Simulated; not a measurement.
# SiO2: energy landscapes

This session takes SiO2 and sets out to compute the harmonic modes and freeze in mode 1 at growing amplitude.

The COD cell was measured well above room temperature, so it is larger than a cold one.

Computed with an electronic-structure code (DFT PBE, scalar-relativistic, plane waves, PAW, unless a step's input says otherwise).

4 further runs of the same task are left out: 4 set aside as unsound or not needed. Runs told in other sessions of the task aren't counted.

## (1) Starting point

Symmetry: P6_222, No. 180, hexagonal system. The conventional cell has a = 5.105 Å, b = 5.105 Å, c = 5.585 Å, α = 90.00°, β = 90.00°, γ = 120.00°. Around Si (site symmetry 222) lie 4 O at 1.62 Å. O (site symmetry 2) has 2 Si at 1.62 Å in its first shell of neighbours.

Coordinates:

```cif
data_structure
_symmetry_space_group_name_H-M 'P 1'
_symmetry_Int_Tables_number 1
_cell_length_a 5.1049
_cell_length_b 5.1049
_cell_length_c 5.5847
_cell_angle_alpha 90.000
_cell_angle_beta 90.000
_cell_angle_gamma 120.000
_cell_volume 126.04
loop_
_atom_site_label
_atom_site_type_symbol
_atom_site_fract_x
_atom_site_fract_y
_atom_site_fract_z
_atom_site_occupancy
Si1 Si 0.50000 0.00000 0.00000 1
Si2 Si 0.50000 0.50000 0.33333 1
Si3 Si 0.00000 0.50000 0.66667 1
O1 O 0.41593 0.20796 0.16667 1
O2 O 0.20796 0.41593 0.50000 1
O3 O 0.79204 0.20796 0.83333 1
O4 O 0.58407 0.79204 0.16667 1
O5 O 0.79204 0.58407 0.50000 1
O6 O 0.20796 0.79204 0.83333 1
```

This cell was relaxed beforehand with the same method: volume 14.00 Å³/atom, gap on the mesh 5.55 eV.

## (2) Zero of energy

The reference gives a free energy of -5322.1924 eV, pressure 0.03 GPa, largest force 0.003 eV/Å and gap on the mesh 5.55 eV. It was computed beforehand with the settings of the runs below.

## (3) Harmonic modes of this cell

Contents of input.yaml:

```yaml
crystal:
  lattice:
    - [5.1048960585, 0.0, 0.0]
    - [-2.5524480292, 4.4209696703, 0.0]
    - [0.0, 0.0, 5.5846859247]
  atoms:
    - { symbol: Si, position: [0.5, 0.0, 0.0] }
    - { symbol: Si, position: [0.5, 0.5, 0.3333333333] }
    - { symbol: Si, position: [0.0, 0.5, 0.6666666667] }
    - { symbol: O, position: [0.4159266453, 0.2079633227, 0.1666666667] }
    - { symbol: O, position: [0.2079633227, 0.4159266453, 0.5] }
    - { symbol: O, position: [0.7920366773, 0.2079633227, 0.8333333333] }
    - { symbol: O, position: [0.5840733547, 0.7920366773, 0.1666666667] }
    - { symbol: O, position: [0.7920366773, 0.5840733547, 0.5] }
    - { symbol: O, position: [0.2079633227, 0.7920366773, 0.8333333333] }
basis:
  ecutwfc: 420
kpoints:
  mp_grid: { grid: [6, 6, 4] }
hamiltonian:
  xc: pbe
scf:
  occupations: { method: gaussian, width: 0.05 }
output:
  eigenvalues: true
phonons:
  method: fd
  supercell: [1, 1, 1]
  amplitude: 0.02
  eigenvectors: true
  dielectric: false
```

On the command line:

```
$ dft run input.yaml --threads 2 --pin off --max-ram 5120MiB --backend cpu --events-out ev --progress --plain --runs-dir out
```

Log (excerpt; [...] marks lines left out):

```text
Warning: RAYON_NUM_THREADS=2 ignored (pool sized by the plan → 2); use --threads N
[...]
Pseudopotentials: kind: paw
Pseudopotential: Si, paw, valence charge 4, recommended cutoff 420 eV (normal), Si.paw
Pseudopotential: O, paw, valence charge 6, recommended cutoff 420 eV (normal), O.paw
Functional definition: PBE
[...]
Crystal: 9 atoms, lattice volume = 126.038 Å³
Basis set: ecut = 420 eV, 2485 PW (Γ), exchange–correlation on 72×72×80 points (8 copies of the dense FFT grid, shifted against one another)
Bands: 33, of which v1, the nominal top of the filled ones, is band 24 counted from 1 (23 counted from 0)
Symmetry: 12 space group operations
k-points: 21 of 144 (time reversal used)
[...]
  symmetry images taken by strict's conditions (phonons.symmetry_images: auto; settled by no image being taken that strict refuses)
  ASR residual: 2.204e-2 → 0.000e0 eV/Å²; symmetrization residual: 1.816e-2 eV/Å²
  largest component of a force at the reference: 3.3e-3 eV/Å
  ASR residual per site (eV/Å²): 2.20e-2 2.20e-2 2.20e-2 1.18e-2 1.36e-2 1.18e-2 1.18e-2 1.36e-2 1.18e-2
  Γ frequencies (cm⁻¹): -55.74 0.00 0.00 0.00 80.49 80.49 234.54 234.54 344.34 374.77 374.77 387.48 390.36 390.36 396.92 416.32 651.60 651.60 748.30 751.40 751.40 1047.48 1047.48 1051.53 1071.45 1157.65 1157.65
  density of states and harmonic sums: on the 14×14×11 q-mesh, interpolated from the force constants of a 1×1×1 supercell (no non-analytic term)
  largest difference from the sums on the solved wave vectors: F 4.31e-1 eV, S 7.17e-4 and C_V 2.86e-4 eV/K
[...]
```

It took 44 s on 2 threads of Intel Xeon at 2.60GHz (Ice Lake), shared host; peak memory 0.57 GiB.

Wavenumbers in cm⁻¹, from the file of eigenvectors (i: imaginary; no LO–TO term): 1: 56i, 2: 0, 3: 0, 4: 0, 5: 80, 6: 80, 7: 235, 8: 235, 9: 344, 10: 375, 11: 375, 12: 387, 13: 390, 14: 390, 15: 397, 16: 416, 17: 652, 18: 652, 19: 748, 20: 751, 21: 751, 22: 1047, 23: 1047, 24: 1052, 25: 1071, 26: 1158, 27: 1158. Three modes near zero are the rigid translations.

## (4) Setting up freezing in a mode

Mode 1 of the phonon run on this cell, counted from the lowest, is frozen in: each atom moves by x times its row below, so x is the largest displacement.

```
atom      ux      uy      uz
 Si1  -0.349   0.000   0.000
 Si2   0.175   0.302   0.000
 Si3   0.175  -0.302   0.000
  O4  -0.373   0.645  -0.667
  O5   0.745   0.000   0.667
  O6  -0.373  -0.645  -0.667
  O7  -0.373   0.645   0.667
  O8   0.745   0.000  -0.667
  O9  -0.373  -0.645   0.667
```

## (5) x = -0.400 Å

Contents of input.yaml:

```yaml
crystal:
  lattice:
    - [5.1048960585, 0.0, 0.0]
    - [-2.5524480292, 4.4209696703, 0.0]
    - [0.0, 0.0, 5.5846859247]
  atoms:
    - { symbol: Si, position: [0.5273525837, 0.0, 0.0] }
    - { symbol: Si, position: [0.4726474163, 0.4726474163, 0.3333333333] }
    - { symbol: Si, position: [0.0, 0.5273525837, 0.6666666667] }
    - { symbol: O, position: [0.4159266453, 0.1495733566, 0.2144298408] }
    - { symbol: O, position: [0.1495733566, 0.4159266453, 0.4522368259] }
    - { symbol: O, position: [0.8504266434, 0.2663532887, 0.8810965075] }
    - { symbol: O, position: [0.5840733547, 0.7336467113, 0.1189034925] }
    - { symbol: O, position: [0.7336467113, 0.5840733547, 0.5477631741] }
    - { symbol: O, position: [0.2663532887, 0.8504266434, 0.7855701592] }
basis:
  ecutwfc: 420
kpoints:
  mp_grid: { grid: [6, 6, 4] }
hamiltonian:
  xc: pbe
scf:
  occupations: { method: gaussian, width: 0.05 }
output:
  forces: true
  stress: true
  eigenvalues: true
```

On the command line:

```
$ dft run input.yaml --threads 2 --pin off --max-ram 5120MiB --backend cpu --events-out ev --progress --plain --runs-dir out
```

Log (excerpt; [...] marks lines left out):

```text
Warning: RAYON_NUM_THREADS=2 ignored (pool sized by the plan → 2); use --threads N
[...]
[... 4 set-up lines as earlier in the session ...]
[...]
Crystal: 9 atoms, lattice volume = 126.038 Å³
[...]
  atom   5  O      0.30744760     0.36847486     0.36471535
  atom   6  O     -0.47283239    -0.08202000    -0.36471535
  atom   7  O     -0.47283239     0.08202000     0.36471535
  atom   8  O      0.30744760    -0.36847486    -0.36471535
[...]
--- Stress (GPa, compression-positive) ---
      -10.296394       0.000000       0.000000
        0.000000     -10.296394      -0.000000
       -0.000000       0.000000     -10.353554
  P = ⅓ Tr σ = -10.3154 GPa (-103.154 kbar)
--- Band table (eV; the first three rows and the last of 24) ---
[...]
```

Wall time 2.9 s (2 threads of Intel Xeon at 2.60GHz (Ice Lake), shared host); peak memory 0.4 GiB.

## (6) x = 0.300 Å

Contents of input.yaml:

```yaml
crystal:
  lattice:
    - [5.1048960585, 0.0, 0.0]
    - [-2.5524480292, 4.4209696703, 0.0]
    - [0.0, 0.0, 5.5846859247]
  atoms:
    - { symbol: Si, position: [0.4794855622, 0.0, 0.0] }
    - { symbol: Si, position: [0.5205144378, 0.5205144378, 0.3333333333] }
    - { symbol: Si, position: [0.0, 0.4794855622, 0.6666666667] }
    - { symbol: O, position: [0.4159266453, 0.2517557972, 0.1308442861] }
    - { symbol: O, position: [0.2517557972, 0.4159266453, 0.5358223806] }
    - { symbol: O, position: [0.7482442028, 0.1641708481, 0.7975109527] }
    - { symbol: O, position: [0.5840733547, 0.8358291519, 0.2024890473] }
    - { symbol: O, position: [0.8358291519, 0.5840733547, 0.4641776194] }
    - { symbol: O, position: [0.1641708481, 0.7482442028, 0.8691557139] }
basis:
  ecutwfc: 420
kpoints:
  mp_grid: { grid: [6, 6, 4] }
hamiltonian:
  xc: pbe
scf:
  occupations: { method: gaussian, width: 0.05 }
output:
  forces: true
  stress: true
  eigenvalues: true
```

On the command line:

```
$ dft run input.yaml --threads 2 --pin off --max-ram 5120MiB --backend cpu --events-out ev --progress --plain --runs-dir out
```

Log (excerpt; [...] marks lines left out):

```text
Warning: RAYON_NUM_THREADS=2 ignored (pool sized by the plan → 2); use --threads N
[...]
[... 4 set-up lines as earlier in the session ...]
[...]
Crystal: 9 atoms, lattice volume = 126.038 Å³
[...]
  atom   5  O     -0.12364296     0.22358363    -0.15136655
  atom   6  O     -0.13180762     0.21886976     0.15136655
  atom   7  O     -0.13180762    -0.21886976    -0.15136655
  atom   8  O     -0.12364296    -0.22358363     0.15136655
[...]
--- Stress (GPa, compression-positive) ---
       -6.142291       0.000000       0.000000
        0.000000      -6.142291       0.000000
       -0.000000       0.000000      -6.126723
  P = ⅓ Tr σ = -6.1371 GPa (-61.371 kbar)
--- Band table (eV; the first three rows and the last of 24) ---
[...]
```

Run time: 2.9 s. Hardware: 2 threads of Intel Xeon at 2.60GHz (Ice Lake), shared host; peak memory 0.39 GiB.

## (7) x = -0.200 Å

Contents of input.yaml:

```yaml
crystal:
  lattice:
    - [5.1048960585, 0.0, 0.0]
    - [-2.5524480292, 4.4209696703, 0.0]
    - [0.0, 0.0, 5.5846859247]
  atoms:
    - { symbol: Si, position: [0.5136762919, 0.0, 0.0] }
    - { symbol: Si, position: [0.4863237081, 0.4863237081, 0.3333333333] }
    - { symbol: Si, position: [0.0, 0.5136762919, 0.6666666667] }
    - { symbol: O, position: [0.4159266453, 0.1787683396, 0.1905482537] }
    - { symbol: O, position: [0.1787683396, 0.4159266453, 0.4761184129] }
    - { symbol: O, position: [0.8212316604, 0.2371583057, 0.8572149204] }
    - { symbol: O, position: [0.5840733547, 0.7628416943, 0.1427850796] }
    - { symbol: O, position: [0.7628416943, 0.5840733547, 0.5238815871] }
    - { symbol: O, position: [0.2371583057, 0.8212316604, 0.8094517463] }
basis:
  ecutwfc: 420
kpoints:
  mp_grid: { grid: [6, 6, 4] }
hamiltonian:
  xc: pbe
scf:
  occupations: { method: gaussian, width: 0.05 }
output:
  forces: true
  stress: true
  eigenvalues: true
```

On the command line:

```
$ dft run input.yaml --threads 2 --pin off --max-ram 5120MiB --backend cpu --events-out ev --progress --plain --runs-dir out
```

Log (excerpt; [...] marks lines left out):

```text
Warning: RAYON_NUM_THREADS=2 ignored (pool sized by the plan → 2); use --threads N
[...]
[... 4 set-up lines as earlier in the session ...]
[...]
Crystal: 9 atoms, lattice volume = 126.038 Å³
[...]
  atom   5  O      0.02432806     0.10621369     0.03553336
  atom   6  O     -0.10414778     0.03203813    -0.03553336
  atom   7  O     -0.10414778    -0.03203813     0.03553336
  atom   8  O      0.02432806    -0.10621369    -0.03553336
[...]
--- Stress (GPa, compression-positive) ---
       -2.836824       0.000000      -0.000000
        0.000000      -2.836824      -0.000000
       -0.000000       0.000000      -2.810521
  P = ⅓ Tr σ = -2.8281 GPa (-28.281 kbar)
--- Band table (eV; the first three rows and the last of 24) ---
[...]
```

Wall time 2.8 s (2 threads of Intel Xeon at 2.60GHz (Ice Lake), shared host); peak memory 0.39 GiB.

## (8) Point x = 0.100 Å

Contents of input.yaml:

```yaml
crystal:
  lattice:
    - [5.1048960585, 0.0, 0.0]
    - [-2.5524480292, 4.4209696703, 0.0]
    - [0.0, 0.0, 5.5846859247]
  atoms:
    - { symbol: Si, position: [0.4931618541, 0.0, 0.0] }
    - { symbol: Si, position: [0.5068381459, 0.5068381459, 0.3333333333] }
    - { symbol: Si, position: [0.0, 0.4931618541, 0.6666666667] }
    - { symbol: O, position: [0.4159266453, 0.2225608142, 0.1547258731] }
    - { symbol: O, position: [0.2225608142, 0.4159266453, 0.5119407935] }
    - { symbol: O, position: [0.7774391858, 0.1933658311, 0.8213925398] }
    - { symbol: O, position: [0.5840733547, 0.8066341689, 0.1786074602] }
    - { symbol: O, position: [0.8066341689, 0.5840733547, 0.4880592065] }
    - { symbol: O, position: [0.1933658311, 0.7774391858, 0.8452741269] }
basis:
  ecutwfc: 420
kpoints:
  mp_grid: { grid: [6, 6, 4] }
hamiltonian:
  xc: pbe
scf:
  occupations: { method: gaussian, width: 0.05 }
output:
  forces: true
  stress: true
  eigenvalues: true
```

On the command line:

```
$ dft run input.yaml --threads 2 --pin off --max-ram 5120MiB --backend cpu --events-out ev --progress --plain --runs-dir out
```

Log (excerpt; [...] marks lines left out):

```text
[...]
SCF converged after 6 iterations
Free energy (F): -5322.196684 eV
[...]
E sigma→0 (E₀):  -5322.196684 eV
Fermi energy:    4.403523 eV
[...]
--- Forces (eV/Å), atoms counted from 1 ---
  atom   1  Si    -0.00921977     0.00000000     0.00000000
  atom   2  Si     0.00460989     0.00798456     0.00000000
  atom   3  Si     0.00460989    -0.00798456     0.00000000
  atom   4  O      0.02234892     0.02094478    -0.00358100
  atom   5  O      0.00696425     0.02982712     0.00358100
  atom   6  O     -0.02931317     0.00888234    -0.00358100
  atom   7  O     -0.02931317    -0.00888234     0.00358100
  atom   8  O      0.00696425    -0.02982712    -0.00358100
[...]
--- Stress (GPa, compression-positive) ---
       -0.708816      -0.000000       0.000000
       -0.000000      -0.708816      -0.000000
        0.000000       0.000000      -0.696287
  P = ⅓ Tr σ = -0.7046 GPa (-7.046 kbar)
--- Band table (eV; the first three rows and the last of 24) ---
[...]
```

Run time: 2.9 s. Hardware: 2 threads of Intel Xeon at 2.60GHz (Ice Lake), shared host; peak memory 0.4 GiB.

## (9) Changing settings: mp_grid.grid [5, 5, 3]

Changes to input.yaml since step 8:

```diff
@@ -18,3 +18,3 @@
 kpoints:
-  mp_grid: { grid: [6, 6, 4] }
+  mp_grid: { grid: [5, 5, 3] }
 hamiltonian:
@@ -25,3 +25,3 @@
   forces: true
+  eigenvalues: true
   stress: true
-  eigenvalues: true
```

On the command line:

```
$ dft run input.yaml --threads 2 --pin off --max-ram 5120MiB --backend cpu --events-out ev --progress --plain --runs-dir out
```

Log:

```text
Warning: RAYON_NUM_THREADS=2 ignored (pool sized by the plan → 2); use --threads N
Engine: dft, x86_64-unknown-linux-gnu
[... 4 set-up lines as earlier in the session ...]
  parameter kappa = 0.804
  parameter beta = 0.06672455060314922
  exchange = pbe_x(kappa = kappa, mu = beta*pi^2/3)
  correlation = pbe_c(beta = beta)
Crystal: 9 atoms, lattice volume = 126.038 Å³
Basis set: ecut = 420 eV, 2485 PW (Γ), exchange–correlation on 72×72×80 points (8 copies of the dense FFT grid, shifted against one another)
Bands: 33, of which v1, the nominal top of the filled ones, is band 24 counted from 1 (23 counted from 0)
Symmetry: 6 space group operations
Space group: P3221 (ITA 154), of the structure as read, at distance tolerance 5.0e-5 Å
k-points: 12 of 75 (time reversal used)
Non-local potential: Si, projectors of the file, l = 0: 2, l = 1: 2, l = 2: 2
Non-local potential: O, projectors of the file, l = 0: 2, l = 1: 2, l = 2: 1
PAW form: soft (Blöchl's): semilocal exchange-correlation on the pseudo side does not see the compensation charge
PAW one-centre angular grid: Si, 110 points (default); XC on 64 Gauss nodes
PAW one-centre angular grid: O, 110 points (default); XC on 64 Gauss nodes
Initial density: superposition of atomic densities (neutral atoms: chi_scale 0, normalization atom), corrected by the library's trained network
Initial wavefunctions: pseudopotential atomic-orbital guess
Functional: x = pbe(κ = 0.804, μ = 0.2195149727645171), c = pbe(β = 0.06672455060314922)
SCF iter   1: F=—  HF=-5322.193589 eV  |F-HF|=—  |Δ(HF+E_count)|=         —  Δρ=1.72e-3  dr2=2.40e-3  ethr=1.77e-3  ⟨swp⟩=6.6  Hψ=2145  notcnv=0  defer=11
preconditioner: auto → Resta (q_TF=auto, 2.323 Å⁻¹)  ε∞=2.9  [insulator: Δε(μ)=5.535 eV  Ē_g=16.544 eV  σ=0.050 eV  W_gap=1.00  n_scr=22 (ndim 8)  ℏωp=22.9 eV  f_vac=0.195  D(μ)=0.00/eV (n_scr^D=0)  ε∞_Penn≈2.9]
SCF iter   2: F=—  HF=-5322.195304 eV  |F-HF|=—  |Δ(HF+E_count)|=   1.72e-3  Δρ=5.90e-4  dr2=1.85e-4  ethr=5.01e-6  ⟨swp⟩=2.3  Hψ=798  notcnv=0  defer=20
SCF iter   3: F=—  HF=-5322.195693 eV  |F-HF|=—  |Δ(HF+E_count)|=   3.89e-4  Δρ=2.45e-4  dr2=4.52e-5  ethr=3.86e-7  ⟨swp⟩=2.9  Hψ=718  notcnv=0  defer=9
automatic band count: iteration 3 solves 32 bands in place of 33: the levels show a gap, and the empty bands left out lie too high to hold charge; the band table lists the bands solved (type scf.n_extra_bands for more)
SCF iter   4: F=—  HF=-5322.195803 eV  |F-HF|=—  |Δ(HF+E_count)|=   1.10e-4  Δρ=4.18e-5  dr2=2.13e-6  ethr=9.43e-8  ⟨swp⟩=2.0  Hψ=584  notcnv=0  defer=9
SCF iter   5: F=—  HF=-5322.195805 eV  |F-HF|=—  |Δ(HF+E_count)|=   2.21e-6  Δρ=8.30e-6  dr2=1.37e-7  ethr=4.43e-9  ⟨swp⟩=3.0  Hψ=762  notcnv=0  defer=9
SCF iter   6: F=-5322.195805 eV  HF=-5322.195805 eV  |F-HF|=7.35e-9  |Δ(HF+E_count)|=   1.93e-7  Δρ=1.75e-6  dr2=5.74e-9  ethr=2.08e-10  ⟨swp⟩=9.9  Hψ=1693  notcnv=0
SCF 1 converged in 6 iterations: F = -5322.195805 eV  dr2 = 5.74e-9
SCF converged after 6 iterations
Free energy (F): -5322.195805 eV
Harris-Foulkes:  -5322.195805 eV  (|F-HF|=7.35e-9)
Internal energy: -5322.195805 eV  (E = F + TS)
E sigma→0 (E₀):  -5322.195805 eV
Fermi energy:    4.398461 eV
--- Per-component energies (eV) ---
  E_band       = -249.513135
  E_kinetic    = 1203.733079
  E_local      = -3184.121282  (includes V_loc(G=0)·N_el)
  E_nonlocal   = 359.160637
  E_hartree    = 1155.250520
  E_xc         = -611.259871
  E_vxc        = -709.306478  (∫ρ·V_xc dr)
  E_paw        = -2493.460211  (= ΣΔE_a)
  E_vpaw       = -229.495805  (= ΣTr[D̂ρ^β])
  E_aug_tail   = 0.015522  (compensation charges beyond the density's cutoff)
  E_ewald      = -1751.514200
  E_smearing   = -0.000000  (= −TS)
  E_closure    = 0.000000  (closes the sum)
  Σ components = -5322.195805   (vs F -5322.195805, Δ=0.00e0)
--- Forces (eV/Å), atoms counted from 1 ---
  atom   1  Si    -0.00923658     0.00000000    -0.00000000
  atom   2  Si     0.00461829     0.00799912    -0.00000000
  atom   3  Si     0.00461829    -0.00799912     0.00000000
  atom   4  O      0.02231812     0.02096605    -0.00355728
  atom   5  O      0.00699807     0.02981108     0.00355728
  atom   6  O     -0.02931619     0.00884503    -0.00355728
  atom   7  O     -0.02931619    -0.00884503     0.00355728
  atom   8  O      0.00699807    -0.02981108    -0.00355728
  atom   9  O      0.02231812    -0.02096605     0.00355728
  max |Σ_I F_I| component: 3.12e-17 eV/Å
--- Stress (GPa, compression-positive) ---
       -0.710272      -0.000000      -0.000000
       -0.000000      -0.710272       0.000000
        0.000000       0.000000      -0.699045
  P = ⅓ Tr σ = -0.7065 GPa (-7.065 kbar)
--- Band table (eV; the first three rows and the last of 12) ---
  k-point 0: bands = ["-17.6074", "-16.1994", "-16.1994", "-15.6192", "-15.5866", "-15.5866", "-6.8049", "-6.8049", "-3.9898", "-3.7023", "-3.6054", "-3.6054", "-1.1464", "-1.1017", "-1.1017", "-0.8385", "-0.0098", "-0.0009", "-0.0009", "0.6822", "0.6822", "1.2109", "1.2109", "1.4258", "7.1729", "10.5064", "10.5064", "10.7297", "10.7297", "11.4419", "12.5329", "13.6595"]
  k-point 1: bands = ["-17.4159", "-16.8917", "-15.6590", "-15.6098", "-15.5936", "-15.5876", "-7.8151", "-5.3421", "-4.1391", "-4.0740", "-4.0291", "-3.0441", "-1.1398", "-0.9847", "-0.8270", "-0.5790", "-0.3799", "-0.1790", "-0.1076", "-0.0549", "0.6132", "1.2866", "1.5402", "1.6237", "8.1066", "9.8634", "10.1679", "10.7784", "11.6817", "11.9040", "12.0822", "13.3235"]
  k-point 2: bands = ["-17.5051", "-16.3386", "-16.1936", "-15.6189", "-15.5979", "-15.5930", "-6.8590", "-6.5402", "-3.9706", "-3.8046", "-3.7961", "-3.3581", "-1.3138", "-1.1184", "-1.0028", "-0.5609", "-0.3104", "-0.0966", "-0.0050", "0.5628", "0.6257", "1.1486", "1.3011", "1.4137", "7.7147", "10.3640", "10.5781", "10.9033", "11.0805", "11.7882", "12.0921", "13.1647"]
  k-point 11: bands = ["-17.1244", "-16.6949", "-16.2972", "-15.6254", "-15.6176", "-15.6010", "-6.7204", "-5.8001", "-5.0118", "-3.7906", "-3.4225", "-3.2922", "-1.4799", "-1.2816", "-0.9699", "-0.4223", "-0.3954", "-0.1293", "0.2966", "0.4899", "0.6935", "0.8749", "1.0935", "1.3308", "9.7545", "10.3814", "10.9425", "11.2256", "11.5155", "11.8318", "11.8741", "12.4010"]
```

Run time: 1.7 s. Hardware: 2 threads of Intel Xeon at 2.60GHz (Ice Lake), shared host; peak memory 0.36 GiB.

| run | ending | energy change | pressure (GPa) | gap (eV) | force (eV/Å) | cycles | time |
| --- | --- | --- | --- | --- | --- | --- | --- |
| step 8 | converged | 0 | -0.7 | 5.54 | 0.03 | 6 | 2.9 s |
| variant | converged | +0.1 meV/atom | -0.7 | 5.55 | 0.03 | 6 | 1.7 s |

Changing the k-point mesh leaves the energy as it was (+0.1 meV/atom). Cost: 1.7 s against 2.9 s.

[end of part 1 of 2]
